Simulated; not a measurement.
# La (dhcp): from the first guess to the electronic structure, part 2 of 2

Task: find the zero-pressure cell of La (dhcp) and describe its electrons.

DFT PBEsol, scalar-relativistic, plane waves, PAW. Earlier steps stand in the parts before.

## Step 3: Relaxing cell and atoms once more, on the mesh of the new cell

File input.yaml:

```yaml
crystal:
  lattice:
    - [3.6579650401, 0.0, 0.0]
    - [-1.82898252, 3.1678906509, 0.0]
    - [0.0, 0.0, 11.7059266507]
  atoms:
    - { symbol: La, position: [0.0, 0.0, 0.0] }
    - { symbol: La, position: [0.0, 0.0, 0.5] }
    - { symbol: La, position: [0.3333333333, 0.6666666667, 0.25] }
    - { symbol: La, position: [0.6666666667, 0.3333333333, 0.75] }
basis:
  ecutwfc: 420
  ecutrho_ratio: 4
kpoints:
  mp_grid: { grid: [14, 14, 4] }
hamiltonian:
  xc: pbesol
scf:
  occupations: { method: gaussian, width: 0.05 }
output:
  forces: true
  stress: true
  eigenvalues: true
relax:
  f_tol: 0.01
  max_steps: 30
  cell: { stress_tol: 0.1 }
```

Output:

```text
Warning: RAYON_NUM_THREADS=4 ignored (pool sized by the plan → 4); use --threads N
Engine: dft, x86_64-unknown-linux-gnu
Pseudopotentials: kind: paw
Pseudopotential: La, paw, valence charge 11, recommended cutoff 420 eV (normal), La.paw
Functional definition: PBEsol
  exchange = pbesol_x
  correlation = pbesol_c
Crystal: 4 atoms, lattice volume = 135.649 Å³
Basis set: ecut = 420 eV, 2619 PW (Γ), exchange–correlation on 50×50×160 points (8 copies of the dense FFT grid, shifted against one another)
Bands: 27, of which v1, the nominal top of the filled ones, is band 22 counted from 1 (21 counted from 0)
Symmetry: 24 space group operations
Space group: P63/mmc (ITA 194), of the structure as read, at distance tolerance 5.1e-5 Å
k-points: 72 of 784
Non-local potential: La, projectors of the file, l = 0: 3, l = 1: 2, l = 2: 2, l = 3: 3
PAW form: soft (Blöchl's): semilocal exchange-correlation on the pseudo side does not see the compensation charge
PAW frozen core: La, regenerated for the run's functional, and the local potential with it (the file was generated under x = pbe(κ = 0.804, μ = 0.2195149727645171), c = pbe(β = 0.06672455060314922))
PAW one-centre angular grid: La, 590 points (default); XC on 64 Gauss nodes
Initial density: superposition of atomic densities (neutral atoms: chi_scale 0, normalization atom), corrected by the library's trained network
Initial wavefunctions: pseudopotential atomic-orbital guess
Functional: x = pbesol(κ = 0.804, μ = 0.12345679012345678), c = pbesol(β = 0.046)
SCF iter   1: F=—  HF=-24645.112155 eV  |F-HF|=—  |Δ(HF+E_count)|=         —  Δρ=4.28e-3  dr2=2.69e-2  ethr=1.77e-3  ⟨swp⟩=7.0  Hψ=10204  notcnv=0
preconditioner: auto → Kerker (q_TF=auto, 2.262 Å⁻¹)  [metal: Δε(μ)=0.025 eV  Ē_g=11.924 eV  σ=0.050 eV  W_gap=0.27  n_scr=38 (ndim 8)  ℏωp=19.1 eV  f_vac=0.000  D(μ)=6.26/eV (n_scr^D=52)]
SCF iter   2: F=—  HF=-24645.106930 eV  |F-HF|=—  |Δ(HF+E_count)|=   5.22e-3  Δρ=2.69e-3  dr2=1.13e-2  ethr=6.10e-5  ⟨swp⟩=2.2  Hψ=4071  notcnv=0  defer=21
SCF iter   3: F=—  HF=-24645.105135 eV  |F-HF|=—  |Δ(HF+E_count)|=   1.80e-3  Δρ=3.85e-4  dr2=1.83e-4  ethr=2.58e-5  ⟨swp⟩=2.5  Hψ=3199  notcnv=0  defer=21
SCF iter   4: F=—  HF=-24645.105116 eV  |F-HF|=—  |Δ(HF+E_count)|=   1.90e-5  Δρ=7.72e-5  dr2=4.99e-6  ethr=4.16e-7  ⟨swp⟩=2.0  Hψ=2584  notcnv=0  defer=21
SCF iter   5: F=—  HF=-24645.105140 eV  |F-HF|=—  |Δ(HF+E_count)|=   2.48e-5  Δρ=2.41e-5  dr2=5.11e-7  ethr=1.13e-8  ⟨swp⟩=2.0  Hψ=3072  notcnv=0  defer=25
SCF iter   6: F=-24645.105140 eV  HF=-24645.105140 eV  |F-HF|=5.87e-8  |Δ(HF+E_count)|=   5.56e-8  Δρ=4.03e-6  dr2=6.97e-8  ethr=2.27e-10  ⟨swp⟩=11.0  Hψ=9991  notcnv=0
SCF 1 converged in 6 iterations: F = -24645.105140 eV  dr2 = 6.97e-8
relax step   1: F+E_penalty+E_count = -24645.10514041 eV  Δ(F+E_penalty+E_count) = +0.000e0 eV  max|allowed force component| = 1.214e-17 eV/Å  Δτ_max = 0.0000 Å  P = +0.060 GPa  Ω = 135.649 Å³  (6 SCF iters, dr2 threshold 1.00e-7 eV, accepted)
Crystal: 4 atoms, lattice volume = 135.874 Å³
Initial density: handed on by an earlier stage of this run
Initial wavefunctions: those handed on with the density
iter 1 solved again at ethr=2.06e-8 eV; its pass at ethr=3.10e-3 eV (dr2=9.06e-6 eV) is discarded
SCF iter   1: F=—  HF=-24645.105190 eV  |F-HF|=—  |Δ(HF+E_count)|=         —  Δρ=8.73e-5  dr2=1.38e-5  ethr=2.06e-8  ⟨swp⟩=3.5  Hψ=14727  notcnv=0
preconditioner: auto → Kerker (q_TF=auto, 2.261 Å⁻¹)  [metal: Δε(μ)=0.014 eV  Ē_g=11.927 eV  σ=0.050 eV  W_gap=0.15  n_scr=38 (ndim 8)  ℏωp=19.1 eV  f_vac=0.000  D(μ)=6.38/eV (n_scr^D=52)]
SCF iter   2: F=—  HF=-24645.105211 eV  |F-HF|=—  |Δ(HF+E_count)|=   2.05e-5  Δρ=4.70e-5  dr2=4.13e-6  ethr=2.06e-8  ⟨swp⟩=2.2  Hψ=2728  notcnv=0
SCF iter   3: F=—  HF=-24645.105209 eV  |F-HF|=—  |Δ(HF+E_count)|=   1.60e-6  Δρ=6.89e-6  dr2=7.71e-8  ethr=9.38e-9  ⟨swp⟩=2.1  Hψ=3245  notcnv=0
SCF iter   4: F=-24645.105209 eV  HF=-24645.105209 eV  |F-HF|=7.90e-9  |Δ(HF+E_count)|=   6.85e-9  Δρ=1.69e-6  dr2=1.03e-8  ethr=6.07e-11  ⟨swp⟩=8.3  Hψ=9787  notcnv=0
SCF 2 converged in 4 iterations: F = -24645.105209 eV  dr2 = 1.03e-8
relax step   2: F+E_penalty+E_count = -24645.10520892 eV  Δ(F+E_penalty+E_count) = -6.852e-5 eV  max|allowed force component| = 4.395e-17 eV/Å  Δτ_max = 0.0000 Å  P = +0.015 GPa  Ω = 135.874 Å³  energy of the carried Pulay correction = -3.901e-6 eV  (4 SCF iters, dr2 threshold 2.67e-8 eV, accepted)
Initial wavefunctions: pseudopotential atomic-orbital guess (no wavefunctions were taken with the density)
iter 1 solved again at ethr=1.15e-7 eV; its pass at ethr=3.10e-3 eV (dr2=5.06e-5 eV) is discarded
SCF iter   1: F=—  HF=-24645.105189 eV  |F-HF|=—  |Δ(HF+E_count)|=         —  Δρ=2.36e-6  dr2=2.20e-8  ethr=1.15e-7  ⟨swp⟩=4.2  Hψ=16337  notcnv=0
SCF iter   2: F=—  HF=-24645.105213 eV  |F-HF|=—  |Δ(HF+E_count)|=   2.42e-5  Δρ=1.13e-6  dr2=2.50e-9  ethr=5.01e-11  ⟨swp⟩=3.0  Hψ=3833  notcnv=0
SCF iter   3: F=—  HF=-24645.105213 eV  |F-HF|=—  |Δ(HF+E_count)|=  2.40e-10  Δρ=7.39e-7  dr2=1.06e-9  ethr=5.69e-12  ⟨swp⟩=1.3  Hψ=2032  notcnv=0
SCF iter   4: F=-24645.105213 eV  HF=-24645.105213 eV  |F-HF|=1.09e-11  |Δ(HF+E_count)|=  1.89e-10  Δρ=1.32e-7  dr2=1.74e-11  ethr=1.00e-12  ⟨swp⟩=6.3  Hψ=10168  notcnv=0
SCF 3 converged in 4 iterations: F = -24645.105213 eV  dr2 = 1.74e-11
relax step   3: F+E_penalty+E_count = -24645.10521290 eV  Δ(F+E_penalty+E_count) = -3.977e-6 eV  max|allowed force component| = 3.296e-17 eV/Å  Δτ_max = 0.0000 Å  P = +0.015 GPa  Ω = 135.874 Å³  stress off target by 2.36e-2 GPa  SCF on the basis re-selected at this cell (its energy is not comparable with the rows above)  (4 SCF iters)
basis re-selected at this cell: Δ(F+E_penalty+E_count) = -3.977e-6 eV, ΔP = +0.000 GPa vs the last step (what re-selecting the basis moved, of the pressure what is left beyond the Pulay correction that the steps carried, after the strain that the cell walked since its last selection, with what the two solves' SCF thresholds leave and, on support functions, any second-order correction that the steps lacked; it is no measure of the basis error at this ecutwfc). This SCF's stress stands 2.36e-2 GPa from its target on what of the cell is left free (relax.cell.stress_tol is 1.00e-1 GPa) and its largest allowed force component is 3.30e-17 eV/Å (relax.f_tol is 1.00e-2 eV/Å): within both
SCF converged after 4 iterations
Free energy (F): -24645.105213 eV
Harris-Foulkes:  -24645.105213 eV  (|F-HF|=1.09e-11)
Internal energy: -24645.097236 eV  (E = F + TS)
E sigma→0 (E₀):  -24645.101225 eV
Entropy (-TS):   -0.007977 eV (-1.994 meV/atom)
Fermi energy:    12.106964 eV
--- Per-component energies (eV) ---
  E_band       = -130.097084
  E_kinetic    = 777.502765
  E_local      = -1221.524388  (includes V_loc(G=0)·N_el)
  E_nonlocal   = 385.582056
  E_hartree    = 388.646147
  E_xc         = -555.427944
  E_vxc        = -591.784058  (∫ρ·V_xc dr)
  E_paw        = -21313.023500  (= ΣΔE_a)
  E_vpaw       = -257.165691  (= ΣTr[D̂ρ^β])
  E_aug_tail   = -0.000001  (compensation charges beyond the density's cutoff)
  E_ewald      = -3107.530410
  E_core_change = 0.678038  (= ΣΔE_core)
  E_smearing   = -0.007977  (= −TS)
  E_closure    = -0.000000  (closes the sum)
  Σ components = -24645.105213   (vs F -24645.105213, Δ=0.00e0)
--- Forces (eV/Å), atoms counted from 1 ---
  atom   1  La    -0.00000000    -0.00000000     0.00000000
  atom   2  La    -0.00000000     0.00000000    -0.00000000
  atom   3  La    -0.00000000    -0.00000000     0.00000000
  atom   4  La     0.00000000     0.00000000     0.00000000
  max |Σ_I F_I| component: 6.94e-18 eV/Å
--- Stress (GPa, compression-positive) ---
        0.010673       0.000000       0.000000
        0.000000       0.010673       0.000000
        0.000000       0.000000       0.023599
  P = ⅓ Tr σ = 0.0150 GPa (0.150 kbar)
--- Band table (eV; the first three rows and the last of 72) ---
  k-point 0: bands = ["-20.6658", "-20.5218", "-20.5172", "-20.3662", "-5.2306", "-4.3731", "-4.3680", "-3.6622", "-3.6622", "-3.5386", "-3.5386", "-3.5379", "-3.5379", "-3.4100", "-3.4100", "-3.3683", "8.9183", "10.1944", "10.2887", "10.2964", "12.6542", "12.8072", "13.3427", "13.3427", "13.3715", "13.3741", "13.4300"]
  k-point 1: bands = ["-20.6549", "-20.5763", "-20.4617", "-20.3782", "-5.1688", "-4.7128", "-4.0081", "-3.6529", "-3.6529", "-3.5862", "-3.5862", "-3.4897", "-3.4897", "-3.4516", "-3.4199", "-3.4199", "9.0575", "9.9228", "10.2289", "10.3856", "12.6520", "13.1090", "13.1283", "13.3649", "13.3649", "13.4362", "13.4362"]
  k-point 2: bands = ["-20.6236", "-20.6236", "-20.4119", "-20.4119", "-4.9897", "-4.9897", "-3.6816", "-3.6816", "-3.6263", "-3.6263", "-3.6263", "-3.6263", "-3.4480", "-3.4480", "-3.4480", "-3.4480", "9.4351", "9.4351", "10.3150", "10.3150", "12.8530", "12.8530", "13.4109", "13.4109", "13.4137", "13.4137", "13.4137"]
  k-point 71: bands = ["-20.3325", "-20.3325", "-20.3143", "-20.3143", "-4.8341", "-4.8341", "-4.7349", "-4.7349", "-4.4744", "-4.4744", "-4.3492", "-4.3492", "-3.8868", "-3.8868", "-3.7943", "-3.7943", "10.7976", "10.7976", "11.6605", "11.6605", "12.0344", "12.0344", "12.1408", "12.1408", "13.0722", "13.0722", "13.1817"]
--- Relaxed structure (2 steps of the walk, 2 accepted, 1 SCFs on fresh bases) ---
  F+E_penalty+E_count = -24645.10521290 eV   max|allowed force component| = 3.296e-17 eV/Å   (the final SCF, on the basis selected at the relaxed cell)
  cell:  # Å, volume = 135.8738 Å³
    - [3.658889247804152, -2.8874789517116407e-11, 0.0]
    - [-1.8294446238770696, 3.168691038246569, 0.0]
    - [0.0, 0.0, 11.719428305826684]
  atoms:
    - { symbol: La, position: [1.525612873905168e-35, 8.865987324423654e-36, 0.0] }
    - { symbol: La, position: [-1.492539332696934e-35, -1.646540503095031e-35, 0.4999999999999999] }
    - { symbol: La, position: [0.3333333333333333, 0.6666666666666667, 0.24999999999999994] }
    - { symbol: La, position: [0.6666666666666666, 0.33333333333333326, 0.7499999999999999] }
```

It took 29 s on 4 threads of an x86-64 CPU, shared host; peak memory 0.68 GiB.

How the relaxation went:

```
step  energy from step 1 (meV/atom)  largest force component (eV/Å)  pressure (GPa)  volume (Å³/atom)
   1                            0.0                           0.000            0.06            33.912
   2                            0.0                           0.000            0.01            33.968
   3                            0.0                           0.000            0.01            33.968
```

Step 1 is the start. Step 3 repeats the geometry before it on a plane-wave basis chosen anew for the final cell, which leaves the energy as it was.

This gives: volume 33.968 Å³/atom, pressure 0.01 GPa, metallic.

## Step 4: The cell, before and after

The cell before and after:

| cell as typed | before | after | change |
| --- | --- | --- | --- |
| a (Å) | 3.770 | 3.659 | -2.9 % |
| b (Å) | 3.770 | 3.659 | -2.9 % |
| c (Å) | 12.130 | 11.719 | -3.4 % |
| volume (Å³/atom) | 37.326 | 33.968 | -9.0 % |
| shortest distance (Å) | 3.733 | 3.612 | -3.2 % |
| space group | P6_3/mmc | P6_3/mmc | same |

## Step 5: A single point with the electronic structure

File input.yaml:

```yaml
crystal:
  lattice:
    - [3.6588892478, 0.0, 0.0]
    - [-1.8294446239, 3.1686910382, 0.0]
    - [0.0, 0.0, 11.7194283058]
  atoms:
    - { symbol: La, position: [0.0, 0.0, 0.0] }
    - { symbol: La, position: [0.0, 0.0, 0.5] }
    - { symbol: La, position: [0.3333333333, 0.6666666667, 0.25] }
    - { symbol: La, position: [0.6666666667, 0.3333333333, 0.75] }
basis:
  ecutwfc: 420
  ecutrho_ratio: 4
kpoints:
  mp_grid: { grid: [14, 14, 4] }
  band_path:
    path:
      - [[0.0, 0.0, 0.0], [0.5, 0.0, 0.0], [0.33333333, 0.33333333, 0.0], [0.0, 0.0, 0.0], [0.0, 0.0, 0.5], [0.5, 0.0, 0.5], [0.33333333, 0.33333333, 0.5], [0.0, 0.0, 0.5]]
      - [[0.5, 0.0, 0.5], [0.5, 0.0, 0.0]]
      - [[0.33333333, 0.33333333, 0.5], [0.33333333, 0.33333333, 0.0]]
    npoints: 14
hamiltonian:
  xc: pbesol
scf:
  occupations: { method: gaussian, width: 0.05 }
output:
  forces: true
  stress: true
  eigenvalues: true
  populations: true
  hubbard: { sites: [{ species: La, l: f }] }
  dos: { projected: true, de: 0.02, nscf_kmesh: { grid: [21, 21, 6] } }
  bader: true
```

Output:

```text
Warning: RAYON_NUM_THREADS=4 ignored (pool sized by the plan → 4); use --threads N
La: projections on atomic orbitals take those of the free atom [Kr 4d10] 4f0 5s2 5p6 5d1 6s2, of charge +0.00 (hamiltonian.pseudopotentials.projection_atoms); the dataset's partial waves leave at most 1.9e-5 of an orbital's norm unspanned inside its sphere
[... 6 set-up lines as earlier in the session ...]
Crystal: 4 atoms, lattice volume = 135.874 Å³
Basis set: ecut = 420 eV, 2619 PW (Γ), exchange–correlation on 50×50×160 points (8 copies of the dense FFT grid, shifted against one another)
Bands: 27, of which v1, the nominal top of the filled ones, is band 22 counted from 1 (21 counted from 0)
[... 2 set-up lines as earlier in the session ...]
k-points: 72 of 784
[... 7 set-up lines as earlier in the session ...]
SCF iter   1: F=—  HF=-24645.112456 eV  |F-HF|=—  |Δ(HF+E_count)|=         —  Δρ=4.27e-3  dr2=2.68e-2  ethr=1.77e-3  ⟨swp⟩=6.9  Hψ=10217  notcnv=0
preconditioner: auto → Kerker (q_TF=auto, 2.261 Å⁻¹)  [metal: Δε(μ)=0.023 eV  Ē_g=11.924 eV  σ=0.050 eV  W_gap=0.26  n_scr=38 (ndim 8)  ℏωp=19.1 eV  f_vac=0.000  D(μ)=6.27/eV (n_scr^D=52)]
SCF iter   2: F=—  HF=-24645.106986 eV  |F-HF|=—  |Δ(HF+E_count)|=   5.47e-3  Δρ=2.68e-3  dr2=1.13e-2  ethr=6.08e-5  ⟨swp⟩=2.3  Hψ=4071  notcnv=0  defer=23
SCF iter   3: F=—  HF=-24645.105206 eV  |F-HF|=—  |Δ(HF+E_count)|=   1.78e-3  Δρ=3.91e-4  dr2=1.88e-4  ethr=2.57e-5  ⟨swp⟩=2.4  Hψ=3094  notcnv=0  defer=23
SCF iter   4: F=—  HF=-24645.105187 eV  |F-HF|=—  |Δ(HF+E_count)|=   1.95e-5  Δρ=8.06e-5  dr2=6.52e-6  ethr=4.27e-7  ⟨swp⟩=2.0  Hψ=2485  notcnv=0  defer=23
SCF iter   5: F=—  HF=-24645.105213 eV  |F-HF|=—  |Δ(HF+E_count)|=   2.59e-5  Δρ=2.53e-5  dr2=7.27e-7  ethr=1.48e-8  ⟨swp⟩=2.1  Hψ=3086  notcnv=0  defer=26
SCF iter   6: F=—  HF=-24645.105213 eV  |F-HF|=—  |Δ(HF+E_count)|=   3.97e-8  Δρ=6.31e-6  dr2=2.02e-7  ethr=2.27e-10  ⟨swp⟩=11.1  Hψ=10656  notcnv=0
SCF iter   7: F=-24645.105213 eV  HF=-24645.105213 eV  |F-HF|=9.82e-11  |Δ(HF+E_count)|=   2.80e-8  Δρ=1.63e-6  dr2=3.46e-9  ethr=2.27e-10  ⟨swp⟩=6.6  Hψ=7668  notcnv=0
SCF 1 converged in 7 iterations: F = -24645.105213 eV  dr2 = 3.46e-9
NSCF: frozen V_eff on 129 k-points
NSCF: frozen V_eff on 192 k-points
SCF converged after 7 iterations
Free energy (F): -24645.105213 eV
Harris-Foulkes:  -24645.105213 eV  (|F-HF|=9.82e-11)
Internal energy: -24645.097236 eV  (E = F + TS)
E sigma→0 (E₀):  -24645.101225 eV
Entropy (-TS):   -0.007977 eV (-1.994 meV/atom)
Fermi energy:    12.106960 eV
--- Per-component energies (eV) ---
  E_band       = -130.097521
  E_kinetic    = 777.503033
  E_local      = -1221.524867  (includes V_loc(G=0)·N_el)
  E_nonlocal   = 385.582121
  E_hartree    = 388.646389
  E_xc         = -555.428002
  E_vxc        = -591.784127  (∫ρ·V_xc dr)
  E_paw        = -21313.023538  (= ΣΔE_a)
  E_vpaw       = -257.165622  (= ΣTr[D̂ρ^β])
  E_aug_tail   = -0.000001  (compensation charges beyond the density's cutoff)
  E_ewald      = -3107.530410
  E_core_change = 0.678038  (= ΣΔE_core)
  E_smearing   = -0.007977  (= −TS)
  E_closure    = -0.000000  (closes the sum)
  Σ components = -24645.105213   (vs F -24645.105213, Δ=0.00e0)
--- Forces (eV/Å), atoms counted from 1 ---
  atom   1  La     0.00000000    -0.00000000    -0.00000000
  atom   2  La     0.00000000    -0.00000000    -0.00000000
  atom   3  La    -0.00000000    -0.00000000     0.00000000
  atom   4  La    -0.00000000     0.00000000     0.00000000
  max |Σ_I F_I| component: 1.39e-17 eV/Å
--- Stress (GPa, compression-positive) ---
        0.010687       0.000000       0.000000
        0.000000       0.010687       0.000000
        0.000000       0.000000       0.023625
  P = ⅓ Tr σ = 0.0150 GPa (0.150 kbar)
--- Band table (eV; the first three rows and the last of 72) ---
  k-point 0: bands = ["-20.6658", "-20.5218", "-20.5172", "-20.3662", "-5.2306", "-4.3731", "-4.3681", "-3.6622", "-3.6622", "-3.5386", "-3.5386", "-3.5379", "-3.5379", "-3.4100", "-3.4100", "-3.3683", "8.9183", "10.1944", "10.2887", "10.2964", "12.6542", "12.8072", "13.3426", "13.3426", "13.3715", "13.3741", "13.4300"]
  k-point 1: bands = ["-20.6549", "-20.5763", "-20.4617", "-20.3782", "-5.1688", "-4.7128", "-4.0081", "-3.6529", "-3.6529", "-3.5862", "-3.5862", "-3.4897", "-3.4897", "-3.4516", "-3.4199", "-3.4199", "9.0575", "9.9228", "10.2289", "10.3856", "12.6520", "13.1090", "13.1283", "13.3649", "13.3649", "13.4362", "13.4362"]
  k-point 2: bands = ["-20.6236", "-20.6236", "-20.4119", "-20.4119", "-4.9897", "-4.9897", "-3.6816", "-3.6816", "-3.6263", "-3.6263", "-3.6263", "-3.6263", "-3.4481", "-3.4481", "-3.4481", "-3.4481", "9.4351", "9.4351", "10.3150", "10.3150", "12.8530", "12.8530", "13.4109", "13.4109", "13.4137", "13.4137", "13.4137"]
  k-point 71: bands = ["-20.3325", "-20.3325", "-20.3144", "-20.3144", "-4.8341", "-4.8341", "-4.7349", "-4.7349", "-4.4744", "-4.4744", "-4.3492", "-4.3492", "-3.8868", "-3.8868", "-3.7944", "-3.7944", "10.7976", "10.7976", "11.6605", "11.6605", "12.0344", "12.0344", "12.1408", "12.1408", "13.0722", "13.0722", "13.1817"]
--- Löwdin populations: 4 sites ---
  site symbol       q [e]
     0     La     10.9886
     1     La     10.9886
     2     La     10.9848
     3     La     10.9848
  spilling = 0.001209 (of n_electrons = 44.000000)
--- Bader charges: 4 sites ---
  site symbol  charge [e]  shift [e]
     0     La      0.0295     0.0000
     1     La      0.0295     0.0000
     2     La     -0.0295     0.0000
     3     La     -0.0294     0.0000
  estimated error of the sums over rays = 3.2e-4 e
--- Occupation matrices: 4 shells (Löwdin-built; ε = 2.00e-2, provisional) ---
  La0 f_4F: site group D3d (-3m)
  La0 f_4F -      Tr n = 0.0783  λ = 0.004 0.005 0.005 0.014 0.014 0.014 0.022  [7× z3 0.14 (T1u 0.43) Eu(0.57)]
  La1 f_4F: site group D3d (-3m)
  La1 f_4F -      Tr n = 0.0783  λ = 0.004 0.005 0.005 0.014 0.014 0.014 0.022  [7× z3 0.14 (T1u 0.43) Eu(0.57)]
  La2 f_4F: site group D3h (-6m2)
  La2 f_4F -      Tr n = 0.0711  λ = 0.004 0.006 0.006 0.010 0.010 0.017 0.018  [7× z3 0.14 E''(0.29)]
  La3 f_4F: site group D3h (-6m2)
  La3 f_4F -      Tr n = 0.0711  λ = 0.004 0.006 0.006 0.010 0.010 0.017 0.018  [7× z3 0.14 E''(0.29)]
  Tr n, λ and their labels are of the run-group-symmetrised matrices; stabiliser: 48 of 48 elements of G0×{1,Θ} (closed), max defect 1.2e-16 at τ = 4.2e-3
```

Run time: 40 s. Hardware: 4 threads of an x86-64 CPU, shared host; peak memory 0.8 GiB.

Read off: volume 33.968 Å³/atom, pressure 0.02 GPa, metallic.

Levels next to the Fermi level at the named points, in eV from the Fermi level:

```
point             filled           empty
    Γ  -1.91 -1.82 -1.81       0.55 0.70
    M  -0.79 -0.30 -0.22            0.45
    K  -0.79 -0.59 -0.59  0.13 0.29 0.29
    A  -2.67 -1.79 -1.79                
    L  -1.50 -1.24 -1.24       0.64 0.64
    H    -0.40 0.00 0.00       0.06 0.06
```

Empty levels over 0.7 eV, where the set of bands solved is no longer complete, are left out.

Bands that cross the Fermi level on the path (counted from 0), with the number of crossings: 20: 4, 21: 7, 22: 5, 23: 4.

The density of states, summed over windows 1 eV wide (Fermi level at zero):

```
from  to  total  La 5d  La 6s  La 4f
  -7  -6   0.00   0.00   0.00   0.00
  -6  -5   0.00   0.00   0.00   0.00
  -5  -4   0.00   0.00   0.00   0.00
  -4  -3   0.01   0.00   0.01   0.00
  -3  -2   0.36   0.04   0.26   0.00
  -2  -1   5.54   4.07   1.04   0.13
  -1   0   5.76   4.69   0.43   0.39
```

## Step 6: Summary of results

What follows sums up all 2 parts. Changes of volume or cell count from the first structure of part 1.

```
                 quantity                                                                        value
              space group                                                           P6_3/mmc (No. 194)
        conventional cell  a = 3.659 Å, b = 3.659 Å, c = 11.719 Å, α = 90.00°, β = 90.00°, γ = 120.00°
                   volume                                                               33.968 Å³/atom
                 pressure                                                                     0.02 GPa
                      gap                                                                 none (metal)
states at the Fermi level                                                      about 6 per eV per cell
```

What this shows: Over the 2 runs shown the cell moved from 37.33 to 33.97 Å³/atom, a change of -9.0 %, where the pressure is zero within 0.02 GPa. Bands cross the Fermi level, so it is a metal at this level; the largest share of the states at the Fermi level is La 5d (76 % of the projected weight). Measured lattice constant a of La: 3.772 Å (quoted in “In situ and real-time monitoring of structure formation during non-reactive sputter deposition of lanthanum and reactive sputter deposition of lanthanum nitride”, 2018, pmc:6068614). This calculation gives 3.659 Å (-3.0 %). The calculation is for 0 K without zero-point motion.
